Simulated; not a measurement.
# BFGa2H2: reading failed and doubtful runs

3 inputs were typed for BFGa2H2. Each is run as it stands; the log then has to tell whether the result can be used.

Program: an electronic-structure code, Gaussian basis. Level of theory: the settings change from run to run. These are calculated values, not measurements.

### Step 1. The relaxed structure

An earlier PBE0-D4 in a triple-zeta def2 set relaxation fixed the geometry.

SMILES `[F][Ga]1[BH][GaH]1`, 6 atoms, charge 0, spin multiplicity 1.

Atoms are counted from 1 here; the program's logs count them from 0.

Bond lengths: F1–Ga2 1.741 Å, Ga2–B3 1.952 Å, Ga2–Ga4 2.907 Å, B3–Ga4 1.935 Å, B3–H5 1.200 Å, Ga4–H6 1.558 Å. Angles: F1–Ga2–B3 167.9°, F1–Ga2–Ga4 140.6°, B3–Ga2–Ga4 41.4°, Ga2–B3–Ga4 96.8°, Ga2–B3–H5 109.7°, Ga4–B3–H5 121.5°, Ga2–Ga4–B3 41.8°, Ga2–Ga4–H6 139.5°, B3–Ga4–H6 164.3°.

### Step 2. Try 1

Contents of in.yaml:

```yaml
crystal:
  periodic: [false, false, false]
  atoms:
    - {symbol: F, position_ang: [0.254558, -2.807803, 1.201887]}
    - {symbol: Ga, position_ang: [0.518156, -1.259887, 0.449129]}
    - {symbol: B, position_ang: [0.719846, 0.274707, -0.740356]}
    - {symbol: Ga, position_ang: [-0.902936, 1.187539, -0.215178]}
    - {symbol: H, position_ang: [1.800123, 0.772215, -0.578114]}
    - {symbol: H, position_ang: [-2.347547, 1.769128, -0.163467]}
basis:
  gaussian: {orbitals: def2-mTZVP, final_grid: {core_spheres: 1, valence_spheres: 1, degree: 5}}
hamiltonian: {xc: {name: wB97M-V}}
output: {forces: true}
```

Launch:

```sh
dft run in.yaml --threads 2 --pin off --events-out ev --progress --plain --max-ram 4352MiB
```

The program printed, cut to the lines that bear on the results:

```text
Functional definition: wB97M-V
  name "wB97M-V"
  cite "Mardirossian & Head-Gordon, J. Chem. Phys. 144, 214110 (2016) doi:10.1063/1.4952647"
  cite "Becke, J. Chem. Phys. 107, 8554 (1997) doi:10.1063/1.475007"
  cite "Vydrov & Van Voorhis, J. Chem. Phys. 133, 244103 (2010) doi:10.1063/1.3521275"
  # Of w^i u^j: cxij and so on, Table III.
[...]
  gx(w, u) = 1 - cx + cx01*u + cx10*w
  gss(w, u) = css00 + css04*u^4 + css10*w + css20*w^2 + css43*w^4*u^3
  gos(w, u) = cos00 + cos10*w + (cos20 + cos21*u)*w^2 + (cos60 + cos61*u)*w^6
[...]
      + integral(e_c_pw_mod_opposite_spin*gos(b97_w_opposite, b97_u_opposite)) + vv10(b, c)
1051 factors; integrals over basis functions are off by at most 9.2e-4 eV
267 factors; integrals over basis functions are off by at most 4.9e-6 eV
[...]
mean field -108188.39825067 eV, -3975.8503029821 hartree, gradient 6.1e-5 eV, S^2 0.000000; 0 other end points of the search recorded, 0 dependent functions left out
[...]
reference -108188.39841791 eV, -3975.8503091280 hartree; 39, 39 occupied and 77, 77 virtual orbitals, 1051 factors
Total energy: -108188.39841791 eV, -3975.8503091280 hartree
Atom 0 at     0.254558    -2.807803     1.201887 Å, force     0.370374    -2.148515     0.586463 eV/Å
Atom 1 at     0.518156    -1.259887     0.449129 Å, force    -0.827780     1.725554    -0.054065 eV/Å
Atom 2 at     0.719846     0.274707    -0.740356 Å, force     1.308170     1.793525     0.633933 eV/Å
Atom 3 at    -0.902936     1.187539    -0.215178 Å, force     0.798022    -0.625004    -0.666794 eV/Å
Atom 4 at     1.800123     0.772215    -0.578114 Å, force    -1.852339    -0.895225    -0.574210 eV/Å
Atom 5 at    -2.347547     1.769128    -0.163467 Å, force     0.203554     0.149665     0.074674 eV/Å
Dipole moment:    -0.151376     0.361823     0.074514 e Å
```

It took 11 s on 2 threads of Arm Neoverse V1, shared host; peak memory 0.31 GiB.

Diagnosis: It ended without an error, which proves nothing about the input. The integration grid is far too coarse. Its energy carries the error of the grid. To mend it, drop final_grid and take the default grid.

### Step 3. Try 2

Contents of in.yaml:

```yaml
crystal:
  periodic: [true, true, true]
  atoms:
    - {symbol: F, position_ang: [0.254558, -2.807803, 1.201887]}
    - {symbol: Ga, position_ang: [0.518156, -1.259887, 0.449129]}
    - {symbol: B, position_ang: [0.719846, 0.274707, -0.740356]}
    - {symbol: Ga, position_ang: [-0.902936, 1.187539, -0.215178]}
    - {symbol: H, position_ang: [1.800123, 0.772215, -0.578114]}
    - {symbol: H, position_ang: [-2.347547, 1.769128, -0.163467]}
basis:
  gaussian: {orbitals: def2-TZVP}
hamiltonian: {xc: {name: BHLYP}}
scf: {lower_state_search: light}
```

Same command.

The program printed:

```text
Error: YAML parse error: error: line 2 column 3: crystal: missing field `lattice` (a structure is typed as `lattice` and `atoms`, a molecule's as `atoms` in Å alone, or read from a run's directory, `checkpoint`)
 --> <input>:2:3
  |
1 | crystal:
2 |   periodic: [true, true, true]
  |   ^ crystal: missing field `lattice` (a structure is typed as `lattice` and `atoms`, a molecule's as `atoms` in Å alone, or read from a run's directory, `checkpoint`)
3 |   atoms:
4 |     - {symbol: F, position_ang: [0.254558, -2.807803, 1.201887]}
  |
```

It took 0.05 s on 2 threads of Arm Neoverse V1, shared host.

What is wrong: The program refused the input. The molecule is marked periodic without a cell. Cure: set periodic to false, or give a lattice.

### Step 4. Try 3

Contents of in.yaml:

```yaml
crystal:
  periodic: [false, false, false]
  atoms:
    - {symbol: F, position_ang: [0.404328, -5.194655, 2.237136]}
    - {symbol: Ga, position_ang: [1.059099, -2.332982, 0.855678]}
    - {symbol: B, position_ang: [1.400397, 0.473819, -1.316446]}
    - {symbol: Ga, position_ang: [-1.684070, 2.236463, -0.380305]}
    - {symbol: H, position_ang: [3.360023, 1.414665, -1.097118]}
    - {symbol: H, position_ang: [-4.444689, 3.380021, -0.262317]}
basis:
  gaussian: {orbitals: pcseg-2}
magnetization: {spin_polarized: true, initial_magnetization: 2}
hamiltonian: {xc: {name: wB97X-V}}
output: {forces: true}
```

Same command.

The program printed, cut to the lines that bear on the results:

```text
Functional definition: wB97X-V
  name "wB97X-V"
  cite "Mardirossian & Head-Gordon, Phys. Chem. Chem. Phys. 16, 9904 (2014) doi:10.1039/C3CP54374A"
  cite "Becke, J. Chem. Phys. 107, 8554 (1997) doi:10.1063/1.475007"
  cite "Vydrov & Van Voorhis, J. Chem. Phys. 133, 244103 (2010) doi:10.1063/1.3521275"
[...]
      + integral(e_c_pw_opposite_spin*poly(b97_u_opposite, cos0, cos1)) + vv10(b, c)
1213 factors; their error is unknown
258 factors; integrals over basis functions are off by at most 6.6e-5 eV
[...]
mean field -108161.26692215 eV, -3974.8532450489 hartree, gradient 1.1e-5 eV, S^2 2.093743; 6 other end points of the search recorded, 0 dependent functions left out
[...]
reference -108161.26692201 eV, -3974.8532450441 hartree; 40, 38 occupied and 134, 136 virtual orbitals, 1213 factors
Total energy: -108161.26692201 eV, -3974.8532450441 hartree
Atom 0 at     0.404328    -5.194655     2.237136 Å, force     0.335280     1.605073    -0.773440 eV/Å
Atom 1 at     1.059099    -2.332982     0.855678 Å, force    -0.261275    -1.430867     0.592200 eV/Å
Atom 2 at     1.400397     0.473819    -1.316446 Å, force     1.577575     1.129692     0.639310 eV/Å
Atom 3 at    -1.684070     2.236463    -0.380305 Å, force     0.969483    -0.403084    -0.189162 eV/Å
Atom 4 at     3.360023     1.414665    -1.097118 Å, force    -2.372574    -1.000797    -0.252969 eV/Å
Atom 5 at    -4.444689     3.380021    -0.262317 Å, force    -0.248489     0.099983    -0.015939 eV/Å
Dipole moment:    -1.203457     2.922525    -0.878134 e Å
```

Run time: 72 s. Hardware: 2 threads of Arm Neoverse V1, shared host; peak memory 1.2 GiB.

What is wrong: It ended without an error, which proves nothing about the input. The coordinates are in bohr but typed as ångström. The shortest distance is 2.18 Å (B3–H5), against 1.20 Å in the relaxed molecule. It also asks for charge 0 and multiplicity 3, another species or state than the molecule above. Its energy is no property of the relaxed molecule. To mend it, take the coordinates from the file in ångström, and set charge and spin to those of the species named.

### Step 5. Summary

```csv
try,level,ended,cause,time
1,wB97M-V/def2-mTZVP,converged,the integration grid is far too coarse,11 s
2,BHLYP/def2-TZVP,refused,the molecule is marked periodic without a cell,0.05 s
3,wB97X-V/pcseg-2,converged,the coordinates are in bohr but typed as ångström,72 s
```

In words: 2 converged, 1 refused. A refusal costs next to no computing time. The dangerous case is the input that converges on a wrong geometry, charge, spin, basis or grid: often only a look at the input shows it.
